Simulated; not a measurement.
# ZrHO (octet): correlated methods under varied settings, part 2 of 2

Gaussian basis; the settings change from run to run. The steps go on from the part before.

### 5 MP2 on ROHF/def2-SVP

Contents of in.yaml:

```yaml
crystal:
  periodic: [false, false, false]
  atoms:
    - {symbol: Zr, position_ang: [0.000000, -0.236551, 1.833008]}
    - {symbol: O, position_ang: [0.000000, -0.352513, -0.784724]}
    - {symbol: H, position_ang: [0.000000, 0.589064, -1.048284]}
basis:
  gaussian: {orbitals: def2-SVP}
magnetization: {spin_polarized: false, initial_magnetization: 7}
correlation: {method: mp2, electrons: outside_noble_gas}
```

Command:

```sh
$ dft run in.yaml --threads 1 --pin off --events-out ev --progress --plain --max-ram 2393MiB
```

Standard output:

```text
Functional definition: HF
  name "HF"
  cite "Fock, Z. Phys. 61, 126 (1930) doi:10.1007/BF01340294"
  parent pbe
  exchange = exact_x
  correlation = 0
512 factors; integrals over basis functions are off by at most 9.0e-4 eV
mean field evaluation 1: about -3298.4353 eV, gradient 3.4e1 eV
mean field evaluation 2: about -3298.4875 eV, gradient 3.4e1 eV
mean field evaluation 4: about -3300.0276 eV, gradient 2.4e1 eV
mean field evaluation 8: about -3305.5956 eV, gradient 1.1e0 eV
mean field evaluation 16: about -3305.6207 eV, gradient 6.6e-4 eV
mean field evaluation 32: about -3305.6204 eV, gradient 1.2e0 eV
mean field evaluation 64: about -3305.5742 eV, gradient 1.2e0 eV
mean field evaluation 96: about -3305.4732 eV, gradient 3.8e0 eV
mean field evaluation 128: about -3305.3813 eV, gradient 4.6e-1 eV
mean field evaluation 160: about -3305.6240 eV, gradient 3.9e-2 eV
mean field evaluation 192: about -3305.6207 eV, gradient 1.3e0 eV
mean field evaluation 224: about -3305.3496 eV, gradient 3.4e-1 eV
mean field evaluation 256: about -3305.6207 eV, gradient 1.9e-6 eV
mean field evaluation 288: about -3304.4434 eV, gradient 3.7e0 eV
mean field evaluation 320: about -3305.2416 eV, gradient 1.7e0 eV
mean field evaluation 352: about -3305.6027 eV, gradient 1.2e0 eV
mean field evaluation 384: about -3305.6248 eV, gradient 4.4e-3 eV
mean field -3305.62476788 eV, -121.4794695866 hartree, gradient 2.0e-9 eV, S^2 15.750000; 17 other end points of the search recorded, 0 dependent functions left out
mean field evaluation 416: about -3305.8891 eV, gradient 3.3e-1 eV
mean field evaluation 448: about -3305.9300 eV, gradient 1.5e0 eV
mean field evaluation 480: about -3304.8844 eV, gradient 3.1e0 eV
mean field evaluation 512: about -3305.6647 eV, gradient 1.1e-1 eV
mean field evaluation 544: about -3305.6694 eV, gradient 3.1e-1 eV
mean field evaluation 576: about -3300.5900 eV, gradient 2.4e1 eV
mean field evaluation 608: about -3304.2680 eV, gradient 3.3e0 eV
mean field evaluation 640: about -3305.9349 eV, gradient 5.7e-1 eV
5 core orbitals not correlated, not the lowest: weight in the atoms' cores, before any rotation towards them, 0.604 or more for the frozen orbitals, at most 0.396 for the correlated occupied ones
reference -3305.62476788 eV, -121.4794695866 hartree; 9, 2 occupied and 36, 43 virtual orbitals, 512 factors
second order -3.76271589 eV of doubles, -0.13945778 eV of singles
Total energy: -3309.52694155 eV, -121.6228718241 hartree
```

Wall time 7 s (1 thread of Arm Neoverse V1, shared host).

### 6 CCSD(T) on UHF/def2-SVP

Contents of in.yaml:

```yaml
crystal:
  periodic: [false, false, false]
  atoms:
    - {symbol: Zr, position_ang: [0.000000, -0.236551, 1.833008]}
    - {symbol: O, position_ang: [0.000000, -0.352513, -0.784724]}
    - {symbol: H, position_ang: [0.000000, 0.589064, -1.048284]}
basis:
  gaussian: {orbitals: def2-SVP, point_charges: [{charge: -1.00, position_ang: [2.539, 0.286, 0.143]}]}
magnetization: {spin_polarized: true, initial_magnetization: 7}
correlation: {method: ccsd_t, electrons: outside_noble_gas}
scf: {lower_state_search: light}
```

Same command.

Standard output:

```text
Functional definition: HF
  name "HF"
  cite "Fock, Z. Phys. 61, 126 (1930) doi:10.1007/BF01340294"
  parent pbe
  exchange = exact_x
  correlation = 0
512 factors; integrals over basis functions are off by at most 1.0e-3 eV
mean field evaluation 1: about -3300.2493 eV, gradient 2.8e1 eV
mean field evaluation 2: about -3300.4818 eV, gradient 2.8e1 eV
mean field evaluation 4: about -3306.4695 eV, gradient 3.8e0 eV
mean field evaluation 8: about -3307.4351 eV, gradient 7.0e-1 eV
mean field evaluation 16: about -3307.5691 eV, gradient 2.1e-1 eV
mean field evaluation 32: about -3307.5700 eV, gradient 8.8e-8 eV
mean field evaluation 64: about -3307.5673 eV, gradient 5.1e-2 eV
mean field evaluation 96: about -3307.5700 eV, gradient 2.3e-3 eV
mean field evaluation 128: about -3307.5586 eV, gradient 1.5e0 eV
mean field evaluation 160: about -3307.5567 eV, gradient 1.2e0 eV
mean field evaluation 192: about -3301.4273 eV, gradient 2.2e1 eV
mean field evaluation 224: about -3305.0860 eV, gradient 3.4e0 eV
mean field evaluation 256: about -3307.5700 eV, gradient 7.7e-2 eV
mean field evaluation 288: about -3306.8743 eV, gradient 7.0e-1 eV
mean field evaluation 320: about -3306.7902 eV, gradient 1.6e0 eV
mean field evaluation 352: about -3306.6601 eV, gradient 3.1e-1 eV
mean field evaluation 384: about -3307.2021 eV, gradient 7.3e-1 eV
mean field evaluation 416: about -3306.9735 eV, gradient 1.1e0 eV
mean field evaluation 448: about -3307.5681 eV, gradient 1.5e-1 eV
mean field evaluation 480: about -3307.3262 eV, gradient 5.0e-2 eV
mean field evaluation 512: about -3301.4273 eV, gradient 2.2e1 eV
mean field -3307.57002338 eV, -121.5509564076 hartree, gradient 8.8e-8 eV, S^2 15.763351; 11 other end points of the search recorded, 0 dependent functions left out
determinant -3307.57002338 eV, -121.5509564076 hartree, with singles and doubles -3311.91558053 eV, -121.7106526875 hartree
determinant -3307.32625448 eV, -121.5419980657 hartree, with singles and doubles -3311.69128638 eV, -121.7024100296 hartree
determinant -3307.57002338 eV, -121.5509564076 hartree, with singles and doubles -3311.91765202 eV, -121.7107288132 hartree
determinant -3307.32625448 eV, -121.5419980657 hartree, with singles and doubles -3311.71191849 eV, -121.7031682455 hartree
5 core orbitals not correlated, not the lowest: weight in the atoms' cores, before any rotation towards them, 0.861 or more for the frozen orbitals, at most 0.155 for the correlated occupied ones
reference -3307.57002338 eV, -121.5509564076 hartree; 9, 2 occupied and 36, 43 virtual orbitals, 512 factors
second order -3.65385131 eV of doubles, -0.00000000 eV of singles
cycle   1  -4.34762879 eV  change   -1.5e-7 eV  update   7.3e-6
perturbative correction -0.06419055 eV, -0.0023589593 hartree
Total energy: -3311.98184272 eV, -121.7130877780 hartree
```

It took 22 s on 1 thread of Arm Neoverse V1, shared host.

From the report: ⟨S²⟩ of the determinant 15.763 (pure octet: 15.75); correlation -4.4118 eV; T1 0.021; largest double amplitude 0.03.

### 7 CISD/def2-SVPD

Contents of in.yaml:

```yaml
crystal:
  periodic: [false, false, false]
  atoms:
    - {symbol: Zr, position_ang: [0.000000, -0.236551, 1.833008]}
    - {symbol: O, position_ang: [0.000000, -0.352513, -0.784724]}
    - {symbol: H, position_ang: [0.000000, 0.589064, -1.048284]}
basis:
  gaussian: {orbitals: def2-SVPD}
magnetization: {spin_polarized: false, initial_magnetization: 7}
correlation: {active_space: {ras: {orbitals: [2, 7, 51], electrons: 11, max_holes: 2, max_particles: 2}, fixed_orbitals: true}}
accuracy: high
scf: {lower_state_search: off}
```

The command is unchanged.

Standard output:

```text
Functional definition: HF
  name "HF"
  cite "Fock, Z. Phys. 61, 126 (1930) doi:10.1007/BF01340294"
  parent pbe
  exchange = exact_x
  correlation = 0
these checks for a lower state are left out or cut short: stability, starts, cluster_reference, orbital_swaps, neighbouring_geometries, increment
1226 factors; integrals over basis functions are off by at most 2.9e-9 eV
mean field evaluation 1: about -3298.6728 eV, gradient 3.4e1 eV
mean field evaluation 2: about -3298.7044 eV, gradient 3.4e1 eV
mean field evaluation 4: about -3299.9114 eV, gradient 2.5e1 eV
mean field evaluation 8: about -3305.2550 eV, gradient 4.2e0 eV
mean field evaluation 16: about -3305.8615 eV, gradient 3.5e-1 eV
mean field -3305.87240109 eV, -121.4885699393 hartree, gradient 7.7e-8 eV, S^2 15.750000; 0 other end points of the search recorded, 0 dependent functions left out
reference -3305.87240109 eV, -121.4885699393 hartree; 14, 7 occupied and 51, 58 virtual orbitals, 1226 factors
state -3309.42808155 eV, -121.6192387861 hartree
Total energy: -3309.42808155 eV, -121.6192387861 hartree
Checks for a lower state left out: stability, starts, cluster_reference, orbital_swaps, neighbouring_geometries, increment
```

It took 97 s on 1 thread of Arm Neoverse V1, shared host; peak memory 0.36 GiB.

From the report: 713,641 determinants.

### 8 All runs side by side

| level | correlated | functions | energy (eV) | time |
| --- | --- | --- | --- | --- |
| HF/def2-SVP |  | 50 | -3305.9387 | 4.2 s |
| CCSD(T)/def2-SVP (on PBE orbitals, relativity set) | all | 50 | -3315.4113 | 22 s |
| CCSD/def2-SVP (on PBE orbitals) | outside noble gas | 50 | -3310.1338 | 34 s |
| MP2 on ROHF/def2-SVP | outside noble gas | 50 | -3309.5269 | 7 s |
| CCSD(T) on UHF/def2-SVP (beside a point charge) | outside noble gas | 50 | -3311.9818 | 22 s |
| CISD/def2-SVPD | outside noble gas | 65 | -3309.4281 | 97 s |

### 9 What came out

This closing draws on all 2 parts.

| quantity | value |
| --- | --- |
| runs | 6 |
| quickest | HF/def2-SVP, 4.2 s |
| slowest | CISD/def2-SVPD, 97 s |

What this shows: Total energies in different bases, with other cores or another treatment of relativity can't be set against each other. CISD/def2-SVPD took 23 times as long as HF/def2-SVP; the jobs differ in more than the method.
